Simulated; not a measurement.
# Zn5CdS6: a closer look at a trial structure, part 3 of 3

This session takes a relaxed cell of Zn5CdS6 and sets out to compute bands, density of states and charges, tighten the relaxation and test it by its phonons.

DFT PBE, scalar-relativistic, plane waves, PAW. The steps go on from the part before.

## 5. Phonons on a q mesh

Contents of input.yaml:

```yaml
crystal:
  lattice:
    - [3.8969870518, 0.0, 0.0]
    - [-1.9484935259, 3.3748897851, 0.0]
    - [0.0, 0.0, 19.2255104941]
  atoms:
    - { symbol: Zn, position: [0.0, 0.0, 0.0089102455] }
    - { symbol: Zn, position: [0.6666666667, 0.3333333333, 0.6579224985] }
    - { symbol: Zn, position: [0.0, 0.0, 0.4956253362] }
    - { symbol: Zn, position: [0.3333333333, 0.6666666667, 0.3333184746] }
    - { symbol: Zn, position: [0.6666666667, 0.3333333333, 0.1709879103] }
    - { symbol: Cd, position: [0.3333333333, 0.6666666667, 0.8305109703] }
    - { symbol: S, position: [0.0, 0.0, 0.8869213951] }
    - { symbol: S, position: [0.3333333333, 0.6666666667, 0.6979595383] }
    - { symbol: S, position: [0.6666666667, 0.3333333333, 0.5354173134] }
    - { symbol: S, position: [0.0, 0.0, 0.3731225434] }
    - { symbol: S, position: [0.3333333333, 0.6666666667, 0.2108205586] }
    - { symbol: S, position: [0.6666666667, 0.3333333333, 0.0484832156] }
basis:
  ecutwfc: 420
kpoints:
  mp_grid: { grid: [12, 12, 2] }
hamiltonian:
  xc: pbe
scf:
  occupations: { method: fixed }
output:
  eigenvalues: true
phonons:
  method: dfpt
  dielectric: true
  rigid_motions: translations
  qmesh: [2, 2, 1]
  temperatures: { t_max: 1000, t_step: 100 }
  qpath:
    path:
      - [[0.0, 0.0, 0.0], [0.5, 0.0, 0.0], [0.33333333, 0.33333333, 0.0], [0.0, 0.0, 0.0], [0.0, 0.0, 0.5], [0.5, 0.0, 0.5], [0.33333333, 0.33333333, 0.5], [0.0, 0.0, 0.5]]
      - [[0.5, 0.0, 0.5], [0.5, 0.0, 0.0]]
      - [[0.33333333, 0.33333333, 0.5], [0.33333333, 0.33333333, 0.0]]
    npoints: 8
```

Command:

```bash
$ dft run input.yaml --threads 4 --pin off --max-ram 8192MiB --backend cpu --events-out ev --progress --plain --runs-dir out
```

The program printed:

```text
Warning: phonons: the dynamical matrix that this run interpolates holds no multipole term above the dipole-dipole one, and a site of this crystal is no centre of inversion, so its interpolated transverse optical and acoustic branches and sound speeds can stay off near Gamma, and the density of states and the thermodynamics with them. What a run solves at a wave vector of phonons.qpoints, Gamma apart, where the deck admits one, is free of this, and under fd what a larger phonons.supercell samples
Warning: RAYON_NUM_THREADS=4 ignored (pool sized by the plan → 4); use --threads N
Engine: dft, x86_64-unknown-linux-gnu
Pseudopotentials: kind: paw
Pseudopotential: Zn, paw, valence charge 12, recommended cutoff 420 eV (normal), Zn.paw
Pseudopotential: Cd, paw, valence charge 20, recommended cutoff 420 eV (normal), Cd.paw
Pseudopotential: S, paw, valence charge 6, recommended cutoff 420 eV (normal), S.paw
Functional definition: PBE
  parameter kappa = 0.804
  parameter beta = 0.06672455060314922
  exchange = pbe_x(kappa = kappa, mu = beta*pi^2/3)
  correlation = pbe_c(beta = beta)
Crystal: 12 atoms, lattice volume = 252.852 Å³
Basis set: ecut = 420 eV, 5021 PW (Γ), exchange–correlation on 54×54×270 points (8 copies of the dense FFT grid, shifted against one another)
Bands: 70, of which v1, the nominal top of the filled ones, is band 58 counted from 1 (57 counted from 0)
Symmetry: 6 space group operations
k-points: 86 of 288 (irreducible under 2 space group operations, time reversal used)
Non-local potential: Zn, projectors of the file, l = 0: 2, l = 1: 2, l = 2: 3, l = 3: 1
Non-local potential: Cd, projectors of the file, l = 0: 3, l = 1: 2, l = 2: 2, l = 3: 1
Non-local potential: S, projectors of the file, l = 0: 2, l = 1: 2, l = 2: 2
PAW form: soft (Blöchl's): semilocal exchange-correlation on the pseudo side does not see the compensation charge
PAW one-centre angular grid: Zn, 590 points (default); XC on 64 Gauss nodes
PAW one-centre angular grid: Cd, 590 points (default); XC on 64 Gauss nodes
PAW one-centre angular grid: S, 110 points (default); XC on 64 Gauss nodes
Initial density: superposition of atomic densities (neutral atoms: chi_scale 0, normalization atom), corrected by the library's trained network
Initial wavefunctions: pseudopotential atomic-orbital guess
Functional: x = pbe(κ = 0.804, μ = 0.2195149727645171), c = pbe(β = 0.06672455060314922)
SCF iter   1: F=—  HF=-30271.301443 eV  |F-HF|=—  |Δ(HF+E_count)|=         —  Δρ=7.28e-4  dr2=5.65e-3  ethr=1.77e-3  ⟨swp⟩=4.9  Hψ=18922  notcnv=0  defer=738
preconditioner: auto → Resta (q_TF=auto, 2.396 Å⁻¹)  ε∞=6.3  [insulator: Δε(μ)=1.472 eV  Ē_g=10.545 eV  n_scr=68 (ndim 8)  ℏωp=24.3 eV  f_vac=0.048  ε∞_Penn≈6.3]
SCF iter   2: F=—  HF=-30271.303825 eV  |F-HF|=—  |Δ(HF+E_count)|=   2.38e-3  Δρ=4.83e-4  dr2=1.50e-3  ethr=4.87e-6  ⟨swp⟩=2.6  Hψ=12012  notcnv=0  defer=860
SCF iter   3: F=—  HF=-30271.303929 eV  |F-HF|=—  |Δ(HF+E_count)|=   1.04e-4  Δρ=3.96e-4  dr2=3.09e-4  ethr=1.29e-6  ⟨swp⟩=2.0  Hψ=9462  notcnv=0  defer=860
SCF iter   4: F=—  HF=-30271.303787 eV  |F-HF|=—  |Δ(HF+E_count)|=   1.42e-4  Δρ=9.97e-5  dr2=5.17e-5  ethr=2.66e-7  ⟨swp⟩=2.0  Hψ=9241  notcnv=0  defer=741
SCF iter   5: F=—  HF=-30271.303783 eV  |F-HF|=—  |Δ(HF+E_count)|=   3.63e-6  Δρ=4.48e-5  dr2=1.13e-5  ethr=4.46e-8  ⟨swp⟩=2.0  Hψ=9718  notcnv=0  defer=544
SCF iter   6: F=—  HF=-30271.303785 eV  |F-HF|=—  |Δ(HF+E_count)|=   2.00e-6  Δρ=1.70e-5  dr2=9.29e-7  ethr=9.74e-9  ⟨swp⟩=2.0  Hψ=9937  notcnv=0  defer=478
SCF iter   7: F=—  HF=-30271.303874 eV  |F-HF|=—  |Δ(HF+E_count)|=   8.95e-5  Δρ=1.02e-5  dr2=2.14e-7  ethr=8.01e-10  ⟨swp⟩=2.0  Hψ=10547  notcnv=0  defer=449
SCF iter   8: F=—  HF=-30271.303875 eV  |F-HF|=—  |Δ(HF+E_count)|=   1.05e-7  Δρ=6.33e-6  dr2=7.20e-8  ethr=1.85e-10  ⟨swp⟩=2.0  Hψ=9725  notcnv=0  defer=449
SCF iter   9: F=—  HF=-30271.303875 eV  |F-HF|=—  |Δ(HF+E_count)|=   1.85e-8  Δρ=1.77e-6  dr2=8.29e-9  ethr=6.21e-11  ⟨swp⟩=2.0  Hψ=9326  notcnv=0  defer=449
SCF iter  10: F=—  HF=-30271.303875 eV  |F-HF|=—  |Δ(HF+E_count)|=   1.03e-8  Δρ=4.19e-7  dr2=7.27e-10  ethr=7.14e-12  ⟨swp⟩=2.0  Hψ=10019  notcnv=0  defer=449
SCF iter  11: F=-30271.303875 eV  HF=-30271.303875 eV  |F-HF|=6.91e-11  |Δ(HF+E_count)|=  9.17e-10  Δρ=1.60e-7  dr2=8.64e-11  ethr=1.00e-12  ⟨swp⟩=14.9  Hψ=43193  notcnv=0
SCF 1 converged in 11 iterations: F = -30271.303875 eV  dr2 = 8.64e-11
DFPT response loops at Γ: preconditioner auto → Resta (q_TF=auto, 2.396 Å⁻¹)  ε∞=6.3 (no band partly filled); β = 1.00, the filter's whole step (`scf.mixing.beta` (0.50) is not read by the response loops at its default; to damp them type it under 1.00, their step now; it binds the ground state too); Broyden in place of MSR1
── the response to a field inside a basis, on 12×12×2 k-points: an SCF that follows is theirs, and a resumed run solves both again ──
Bands: 59, of which v1, the nominal top of the filled ones, is band 58 counted from 1 (57 counted from 0)
k-points: 78 of 288 (irreducible under 2 space group operations, time reversal used)
Initial density: handed on by an earlier stage of this run
Initial wavefunctions: pseudopotential atomic-orbital guess (no wavefunctions were taken with the density)
Eigensolver: Dense (78 Hₖ)
SCF iter   1: F=—  HF=-30270.784564 eV  |F-HF|=—  |Δ(HF+E_count)|=         —  Δρ=7.98e-4  dr2=6.56e-4  ethr=1.00e-1
preconditioner: auto → Resta (q_TF=auto, 2.396 Å⁻¹)  ε∞=8.3  [insulator: Δε(μ)=1.800 eV  Ē_g=8.986 eV  n_scr=68 (ndim 8)  ℏωp=24.3 eV  f_vac=0.046  ε∞_Penn≈8.3]
SCF iter   2: F=—  HF=-30270.784527 eV  |F-HF|=—  |Δ(HF+E_count)|=   3.64e-5  Δρ=3.13e-4  dr2=1.13e-4  ethr=5.66e-7
SCF iter   3: F=—  HF=-30270.784549 eV  |F-HF|=—  |Δ(HF+E_count)|=   2.18e-5  Δρ=1.89e-4  dr2=4.54e-5  ethr=9.76e-8
SCF iter   4: F=—  HF=-30270.784564 eV  |F-HF|=—  |Δ(HF+E_count)|=   1.53e-5  Δρ=3.27e-5  dr2=4.52e-6  ethr=3.92e-8
SCF iter   5: F=—  HF=-30270.784566 eV  |F-HF|=—  |Δ(HF+E_count)|=   1.05e-6  Δρ=1.30e-5  dr2=6.34e-7  ethr=3.90e-9
SCF iter   6: F=—  HF=-30270.784566 eV  |F-HF|=—  |Δ(HF+E_count)|=   4.77e-7  Δρ=7.34e-6  dr2=1.15e-7  ethr=5.47e-10
SCF iter   7: F=-30270.784566 eV  HF=-30270.784566 eV  |F-HF|=2.37e-8  |Δ(HF+E_count)|=   8.88e-8  Δρ=4.84e-6  dr2=3.35e-8  ethr=9.88e-11
SCF 1 converged in 7 iterations: F = -30270.784566 eV  dr2 = 3.35e-8
DFPT response loops at Γ: preconditioner auto → Resta (q_TF=auto, 2.396 Å⁻¹)  ε∞=5.8 (no band partly filled); β = 1.00, the filter's whole step (`scf.mixing.beta` (0.50) is not read by the response loops at its default; to damp them type it under 1.00, their step now; it binds the ground state too); Broyden in place of MSR1
WARN: field response: ε∞ stands inside a basis, on 12×12×2 points; the force constants stand on the 12×12×2 k-mesh, whose period is 12.36 times the interband length at k = (0.0000, 0.0000, 0.0000), direct gap 1.535 eV, under 14: take them and everything formed from them as unconverged, and compare with a denser kpoints.mp_grid
NSCF: frozen V_eff on 38 k-points
NSCF: frozen V_eff on 172 k-points
DFPT response loops at q = (0, -0.5, 0) (fractional): preconditioner auto → Resta (q_TF=auto, 2.396 Å⁻¹)  ε∞=6.3 (no band partly filled); β = 1.00, the filter's whole step (`scf.mixing.beta` (0.50) is not read by the response loops at its default; to damp them type it under 1.00, their step now; it binds the ground state too); Broyden in place of MSR1
```

Wall time 81 min (4 threads of Intel Xeon at 2.50GHz (Skylake/Cascade Lake), shared host).

It was stopped at the time limit.

## 6. Zone-centre modes

input.yaml, as its differences from that of step 5:

```diff
@@ -32,9 +32 @@
   rigid_motions: translations
-  qmesh: [2, 2, 1]
-  temperatures: { t_max: 1000, t_step: 100 }
-  qpath:
-    path:
-      - [[0.0, 0.0, 0.0], [0.5, 0.0, 0.0], [0.33333333, 0.33333333, 0.0], [0.0, 0.0, 0.0], [0.0, 0.0, 0.5], [0.5, 0.0, 0.5], [0.33333333, 0.33333333, 0.5], [0.0, 0.0, 0.5]]
-      - [[0.5, 0.0, 0.5], [0.5, 0.0, 0.0]]
-      - [[0.33333333, 0.33333333, 0.5], [0.33333333, 0.33333333, 0.0]]
-    npoints: 8
```

Command:

```bash
$ dft run input.yaml --threads 4 --pin off --max-ram 8192MiB --backend cpu --events-out ev --progress --plain --runs-dir out
```

The program printed:

```text
Warning: RAYON_NUM_THREADS=4 ignored (pool sized by the plan → 4); use --threads N
[... 10 set-up lines as earlier in the session ...]
Crystal: 12 atoms, lattice volume = 252.852 Å³
Basis set: ecut = 420 eV, 5021 PW (Γ), exchange–correlation on 54×54×270 points (8 copies of the dense FFT grid, shifted against one another)
Bands: 70, of which v1, the nominal top of the filled ones, is band 58 counted from 1 (57 counted from 0)
[... 1 set-up line as earlier in the session ...]
k-points: 86 of 288 (irreducible under 2 space group operations, time reversal used)
[... 10 set-up lines as earlier in the session ...]
SCF iter   1: F=—  HF=-30271.301443 eV  |F-HF|=—  |Δ(HF+E_count)|=         —  Δρ=7.28e-4  dr2=5.65e-3  ethr=1.77e-3  ⟨swp⟩=4.9  Hψ=18922  notcnv=0  defer=738
preconditioner: auto → Resta (q_TF=auto, 2.396 Å⁻¹)  ε∞=6.3  [insulator: Δε(μ)=1.472 eV  Ē_g=10.545 eV  n_scr=68 (ndim 8)  ℏωp=24.3 eV  f_vac=0.048  ε∞_Penn≈6.3]
SCF iter   2: F=—  HF=-30271.303825 eV  |F-HF|=—  |Δ(HF+E_count)|=   2.38e-3  Δρ=4.83e-4  dr2=1.50e-3  ethr=4.87e-6  ⟨swp⟩=2.6  Hψ=12012  notcnv=0  defer=860
SCF iter   3: F=—  HF=-30271.303929 eV  |F-HF|=—  |Δ(HF+E_count)|=   1.04e-4  Δρ=3.96e-4  dr2=3.09e-4  ethr=1.29e-6  ⟨swp⟩=2.0  Hψ=9462  notcnv=0  defer=860
SCF iter   4: F=—  HF=-30271.303787 eV  |F-HF|=—  |Δ(HF+E_count)|=   1.42e-4  Δρ=9.97e-5  dr2=5.17e-5  ethr=2.66e-7  ⟨swp⟩=2.0  Hψ=9241  notcnv=0  defer=741
SCF iter   5: F=—  HF=-30271.303783 eV  |F-HF|=—  |Δ(HF+E_count)|=   3.63e-6  Δρ=4.48e-5  dr2=1.13e-5  ethr=4.46e-8  ⟨swp⟩=2.0  Hψ=9718  notcnv=0  defer=544
SCF iter   6: F=—  HF=-30271.303785 eV  |F-HF|=—  |Δ(HF+E_count)|=   2.00e-6  Δρ=1.70e-5  dr2=9.29e-7  ethr=9.74e-9  ⟨swp⟩=2.0  Hψ=9937  notcnv=0  defer=478
SCF iter   7: F=—  HF=-30271.303874 eV  |F-HF|=—  |Δ(HF+E_count)|=   8.95e-5  Δρ=1.02e-5  dr2=2.14e-7  ethr=8.01e-10  ⟨swp⟩=2.0  Hψ=10547  notcnv=0  defer=449
SCF iter   8: F=—  HF=-30271.303875 eV  |F-HF|=—  |Δ(HF+E_count)|=   1.05e-7  Δρ=6.33e-6  dr2=7.20e-8  ethr=1.85e-10  ⟨swp⟩=2.0  Hψ=9725  notcnv=0  defer=449
SCF iter   9: F=—  HF=-30271.303875 eV  |F-HF|=—  |Δ(HF+E_count)|=   1.85e-8  Δρ=1.77e-6  dr2=8.29e-9  ethr=6.21e-11  ⟨swp⟩=2.0  Hψ=9326  notcnv=0  defer=449
SCF iter  10: F=—  HF=-30271.303875 eV  |F-HF|=—  |Δ(HF+E_count)|=   1.03e-8  Δρ=4.19e-7  dr2=7.27e-10  ethr=7.14e-12  ⟨swp⟩=2.0  Hψ=10019  notcnv=0  defer=449
SCF iter  11: F=-30271.303875 eV  HF=-30271.303875 eV  |F-HF|=6.91e-11  |Δ(HF+E_count)|=  9.17e-10  Δρ=1.60e-7  dr2=8.64e-11  ethr=1.00e-12  ⟨swp⟩=14.9  Hψ=43193  notcnv=0
SCF 1 converged in 11 iterations: F = -30271.303875 eV  dr2 = 8.64e-11
DFPT response loops at Γ: preconditioner auto → Resta (q_TF=auto, 2.396 Å⁻¹)  ε∞=6.3 (no band partly filled); β = 1.00, the filter's whole step (`scf.mixing.beta` (0.50) is not read by the response loops at its default; to damp them type it under 1.00, their step now; it binds the ground state too); Broyden in place of MSR1
```

Wall time 27 min (4 threads of Intel Xeon at 2.50GHz (Skylake/Cascade Lake), shared host).

Time ran out before the run ended; nothing from it is used below.

## 7. Results

What follows sums up all 3 parts.

```
quantity                        value
     gap  1.53 eV, direct on the path
```

In words: The gap is 1.53 eV, with the valence top at Γ and the conduction bottom at Γ on the path. Of the projected weight, the top eV of the valence band is S 3p (91 %), and the lowest eV of the conduction band Zn 4s (41 %) and S 3s (24 %).
